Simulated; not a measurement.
# ScPt3: response to strain

ScPt3 is deformed so: zz strain of +1 %. What stress and forces result, by LAPW, PAW and all-electron datasets made for the crystal?

Program: an electronic-structure code. Level of theory: DFT PBEsol, scalar-relativistic. These are calculated values, not measurements.

### 1 Starting point

The structure is cubic, space group Pm-3m (No. 221). Conventional cell: a = 3.954 Å, b = 3.954 Å, c = 3.954 Å, α = 90.00°, β = 90.00°, γ = 90.00°. Sc (site symmetry m-3m) is surrounded by 12 Pt at 2.80 Å. Pt (site symmetry 4/mmm) has 4 Sc at 2.80 Å and 8 Pt at 2.80 Å in its first shell of neighbours.

As a file:

```cif
data_structure
_symmetry_space_group_name_H-M 'P 1'
_symmetry_Int_Tables_number 1
_cell_length_a 3.9540
_cell_length_b 3.9540
_cell_length_c 3.9540
_cell_angle_alpha 90.000
_cell_angle_beta 90.000
_cell_angle_gamma 90.000
_cell_volume 61.82
loop_
_atom_site_label
_atom_site_type_symbol
_atom_site_fract_x
_atom_site_fract_y
_atom_site_fract_z
_atom_site_occupancy
Sc1 Sc 0.00000 0.00000 0.00000 1
Pt1 Pt 0.00000 0.50000 0.50000 1
Pt2 Pt 0.50000 0.00000 0.50000 1
Pt3 Pt 0.50000 0.50000 0.00000 1
```

Atoms are numbered in the order of the input: Sc1, Pt2, Pt3, Pt4.

### 2 The deformed structure

Space group Pm-3m before, P4/mmm after.

### 3 All-electron LAPW

Contents of input.yaml:

```yaml
crystal:
  lattice:
    - [3.954, 0.0, 0.0]
    - [0.0, 3.954, 0.0]
    - [0.0, 0.0, 3.99354]
  atoms:
    - { symbol: Sc, position: [0.0, 0.0, 0.0] }
    - { symbol: Pt, position: [0.0, 0.5, 0.5] }
    - { symbol: Pt, position: [0.5, 0.0, 0.5] }
    - { symbol: Pt, position: [0.5, 0.5, 0.0] }
kpoints:
  mp_grid: { grid: [9, 9, 9] }
  band_path:
    path:
      - [0.0, 0.0, 0.0]
      - [0.0, 0.5, 0.0]
      - [0.5, 0.5, 0.0]
      - [0.0, 0.0, 0.0]
      - [0.0, 0.0, 0.5]
      - [0.0, 0.5, 0.5]
      - [0.5, 0.5, 0.5]
      - [0.0, 0.0, 0.5]
      - [0.0, 0.5, 0.0]
    npoints: 5
scf:
  occupations: { method: fermi_dirac, width: 0.03 }
hamiltonian:
  xc: pbesol
  pseudopotentials: { kind: all_electron, lapw: { basis_error: 0.0005 } }
output:
  forces: true
  stress: true
  eigenvalues: true
```

On the command line:

```console
$ dft run input.yaml --threads 1 --pin off --max-ram 4096MiB --backend cpu --events-out ev --progress --plain --runs-dir out
```

Log (excerpt; [...] marks lines left out):

```text
LAPW: plane waves up to 8.646 Å⁻¹, error target 5.0e-4 eV per atom; small_component_spin mean_spin; Sc in spheres of 1.398 Å, 11 of its electrons in bands, Dirac shells []; Pt in spheres of 1.398 Å, 42 of its electrons in bands, Dirac shells []
[...]
Pseudopotentials: kind: all_electron
Pseudopotential: Sc, LAPW, valence charge 11, Koelling and Harmon's equation, gaussian nucleus
Pseudopotential: Pt, LAPW, valence charge 42, Koelling and Harmon's equation, gaussian nucleus
Functional definition: PBEsol
[...]
Crystal: 4 atoms, lattice volume = 62.435 Å³
Basis set: ecut = 284.83502482412615 eV, 707 PW (Γ), exchange–correlation at level 2
Bands: 83, of which v1, the nominal top of the filled ones, is band 69 counted from 1 (68 counted from 0)
Symmetry: 16 space group operations
Space group: P4/mmm (ITA 123), of the structure as read, at distance tolerance 4.0e-5 Å
k-points: 75 of 729
[...]
SCF iter   1: F=—  HF=-1523232.513965 eV  |F-HF|=—  |Δ(HF+E_count)|=         —  Δρ=5.49e-2  dr2=3.59e0  ethr=2.62e-3  ⟨swp⟩=2.0  Hψ=38630  notcnv=0
[...]
the basis was enlarged: its passes take 2.0 MiB over the memory plan, 1 of 1 planned eigensolver slots
[...]
SCF iter  13: F=-1523229.829917 eV  HF=-1523229.829917 eV  |F-HF|=5.84e-8  |Δ(HF+E_count)|=  2.33e-10  Δρ=4.41e-6  dr2=2.97e-8  ethr=8.69e-11  ⟨swp⟩=2.0  Hψ=18280  notcnv=0
[...]
NSCF: frozen V_eff on 41 k-points
SCF converged after 13 iterations
Free energy (F): -1523229.829917 eV
[...]
E sigma→0 (E₀):  -1523229.826093 eV
Entropy (-TS):   -0.007650 eV (-1.912 meV/atom)
Fermi energy:    24.565920 eV
[...]
--- Forces (eV/Å), atoms counted from 1 ---
  atom   1  Sc    -0.00000000     0.00000000     0.00000000
  atom   2  Pt     0.00000000     0.00000000     0.00000000
  atom   3  Pt    -0.00000000     0.00000000     0.00000000
  atom   4  Pt    -0.00000000    -0.00000000     0.00000000
[...]
--- Stress (GPa, compression-positive) ---
       -1.914342       0.000000       0.000000
        0.000000      -1.914342       0.000000
        0.000000       0.000000      -3.500909
  P = ⅓ Tr σ = -2.4432 GPa (-24.432 kbar)
--- Band table (eV; the first three rows and the last of 75) ---
[...]
```

Wall time 4.5 min (1 thread of Arm Neoverse V1, shared host); peak memory 1.1 GiB.

This run gives: pressure -2.44 GPa; no gap.

### 4 PAW with frozen cores

Contents of input.yaml:

```yaml
crystal:
  lattice:
    - [3.954, 0.0, 0.0]
    - [0.0, 3.954, 0.0]
    - [0.0, 0.0, 3.99354]
  atoms:
    - { symbol: Sc, position: [0.0, 0.0, 0.0] }
    - { symbol: Pt, position: [0.0, 0.5, 0.5] }
    - { symbol: Pt, position: [0.5, 0.0, 0.5] }
    - { symbol: Pt, position: [0.5, 0.5, 0.0] }
kpoints:
  mp_grid: { grid: [9, 9, 9] }
scf:
  occupations: { method: fermi_dirac, width: 0.03 }
hamiltonian:
  xc: pbesol
  pseudopotentials: { kind: paw }
output:
  forces: true
  stress: true
  eigenvalues: true
  efg: { contact_densities: true }
```

On the command line:

```console
$ dft run input.yaml --threads 1 --pin off --max-ram 4096MiB --backend cpu --events-out ev --progress --plain --runs-dir out
```

Log (excerpt; [...] marks lines left out):

```text
Pt: output.efg is read without spin–orbit coupling, which moves field gradients at and beside such atoms by some per cent and up to a factor of two; PAW files take it under magnetization.noncollinear and magnetization.spin_orbit
[...]
Pseudopotentials: kind: paw
Pseudopotential: Sc, paw, valence charge 11, recommended cutoff 420 eV (normal)
Pseudopotential: Pt, paw, valence charge 18, recommended cutoff 420 eV (normal)
Functional definition: PBEsol
[...]
Crystal: 4 atoms, lattice volume = 62.435 Å³
Basis set: ecut = 420 eV, 1221 PW (Γ), exchange–correlation on 54×54×54 points (8 copies of the dense FFT grid, shifted against one another)
Bands: 39, of which v1, the nominal top of the filled ones, is band 33 counted from 1 (32 counted from 0)
Symmetry: 16 space group operations
Space group: P4/mmm (ITA 123), of the structure as read, at distance tolerance 4.0e-5 Å
k-points: 75 of 729
[...]
--- Stress (GPa, compression-positive) ---
       -1.909297       0.000000       0.000000
        0.000000      -1.909297       0.000000
        0.000000       0.000000      -3.494488
  P = ⅓ Tr σ = -2.4377 GPa (-24.377 kbar)
--- PAW observables at the nuclei: V_zz in 10²¹ V/m², potentials from the cell's mean, atoms counted from 1 ---
  atom   1  Sc V_zz =    +0.015602   η = 0.0000   by run symmetry: allowed
            electrostatic potential = -2383.844468 V   contact ρ = 48431.042380 e/Å³
  atom   2  Pt V_zz =    -4.683688   η = 0.2173   by run symmetry: allowed
            electrostatic potential = -16125.110154 V   contact ρ = 12069401.261442 e/Å³
  atom   3  Pt V_zz =    -4.683688   η = 0.2173   by run symmetry: allowed
            electrostatic potential = -16125.110154 V   contact ρ = 12069401.261442 e/Å³
  atom   4  Pt V_zz =    -5.054698   η = 0.0000   by run symmetry: allowed
            electrostatic potential = -16125.099157 V   contact ρ = 12069402.734057 e/Å³
--- Band table (eV; the first three rows and the last of 75) ---
[...]
```

Run time: 12 s. Hardware: 1 thread of Arm Neoverse V1, shared host; peak memory 0.48 GiB.

Read from it: pressure -2.44 GPa; no gap; Vzz Sc1 0.02 (η = 0.00), Pt2 -4.68 (η = 0.22), Pt4 -5.05 (η = 0.00) (10²¹ V/m²).

### 5 Datasets made for this crystal

input.yaml: that of step 4 with these lines changed.

```diff
@@ -16,3 +16,3 @@
   xc: pbesol
-  pseudopotentials: { kind: paw }
+  pseudopotentials: { kind: all_electron, datasets: crystal }
 output:
```

On the command line:

```console
$ dft run input.yaml --threads 1 --pin off --max-ram 4096MiB --backend cpu --events-out ev --progress --plain --runs-dir out
```

Log (excerpt; [...] marks lines left out):

```text
[...]
band count auto-derived: 41 (N_el = 65.0; filled up to band 33; 39 by the electrons, moments and atoms)
Pt: output.efg is read without spin–orbit coupling, which moves field gradients at and beside such atoms by some per cent and up to a factor of two; PAW files take it under magnetization.noncollinear and magnetization.spin_orbit
[...]
Pseudopotentials: kind: all_electron
Pseudopotential: Sc, paw, valence charge 11, recommended cutoff 260 eV (normal), Koelling and Harmon's equation, gaussian nucleus
Pseudopotential: Pt, paw, valence charge 18, recommended cutoff 260 eV (normal), Koelling and Harmon's equation, gaussian nucleus
Functional definition: PBEsol
[...]
Crystal: 4 atoms, lattice volume = 62.435 Å³
Basis set: ecut = 260 eV, 619 PW (Γ), exchange–correlation on 48×48×48 points (8 copies of the dense FFT grid, shifted against one another)
[...]
--- Stress (GPa, compression-positive) ---
       -1.911553       0.000000       0.000000
        0.000000      -1.911553       0.000000
        0.000000       0.000000      -3.498235
  P = ⅓ Tr σ = -2.4404 GPa (-24.404 kbar)
--- PAW observables at the nuclei: V_zz in 10²¹ V/m², potentials from the cell's mean, atoms counted from 1 ---
  atom   1  Sc V_zz =    +0.018754   η = 0.0000   by run symmetry: allowed
            electrostatic potential = -2382.407782 V   contact ρ = 48476.390640 e/Å³
  atom   2  Pt V_zz =    -4.674018   η = 0.2248   by run symmetry: allowed
            electrostatic potential = -16122.232914 V   contact ρ = 12062267.710989 e/Å³
  atom   3  Pt V_zz =    -4.674018   η = 0.2248   by run symmetry: allowed
            electrostatic potential = -16122.232913 V   contact ρ = 12062267.710977 e/Å³
  atom   4  Pt V_zz =    -5.050714   η = 0.0000   by run symmetry: allowed
            electrostatic potential = -16122.221402 V   contact ρ = 12062269.166946 e/Å³
--- Band table (eV; the first three rows and the last of 75) ---
[...]
```

Wall time 53 s (1 thread of Arm Neoverse V1, shared host); peak memory 0.98 GiB.

In short: pressure -2.44 GPa; no gap; Vzz Sc1 0.02 (η = 0.00), Pt2 -4.67 (η = 0.22), Pt4 -5.05 (η = 0.00) (10²¹ V/m²).

### 6 Stress and forces compared

Stress (GPa, compression positive):

```tsv
method	xx	yy	zz	yz	xz	xy
LAPW	-1.91	-1.91	-3.50	0.00	0.00	0.00
PAW	-1.91	-1.91	-3.49	0.00	0.00	0.00
crystal datasets	-1.91	-1.91	-3.50	0.00	0.00	0.00
```

| method | pressure (GPa) | Vzz Sc1 (10²¹ V/m²) | Vzz Pt2 (10²¹ V/m²) | Vzz Pt4 (10²¹ V/m²) | SCF cycles, by the record's count |
| --- | --- | --- | --- | --- | --- |
| LAPW | -2.44 | – | – | – | 13 |
| PAW | -2.44 | 0.02 | -4.68 | -5.05 | 6 |
| crystal datasets | -2.44 | 0.02 | -4.67 | -5.05 | 12 |

### 7 Summary of results

| quantity | value |
| --- | --- |
| pressure | LAPW -2.44, PAW -2.44, crystal datasets -2.44 GPa |
| largest shear or deviatoric stress (LAPW) | 1.06 GPa |

What this shows: The largest part of the stress beyond the pressure is 1.06 GPa in size, in the zz component; the atoms are carried along and not relaxed. No run of the undeformed cell stands beside it, so pressure and stress hold what the given cell had before the change, as far as its symmetry allows. PAW: stress within 0.01 GPa of LAPW. Crystal datasets: stress within 0.01 GPa of LAPW. Spin-orbit coupling is left out, though the cell holds Pt; in elements this heavy it can shift bands and gaps by tenths of an eV.
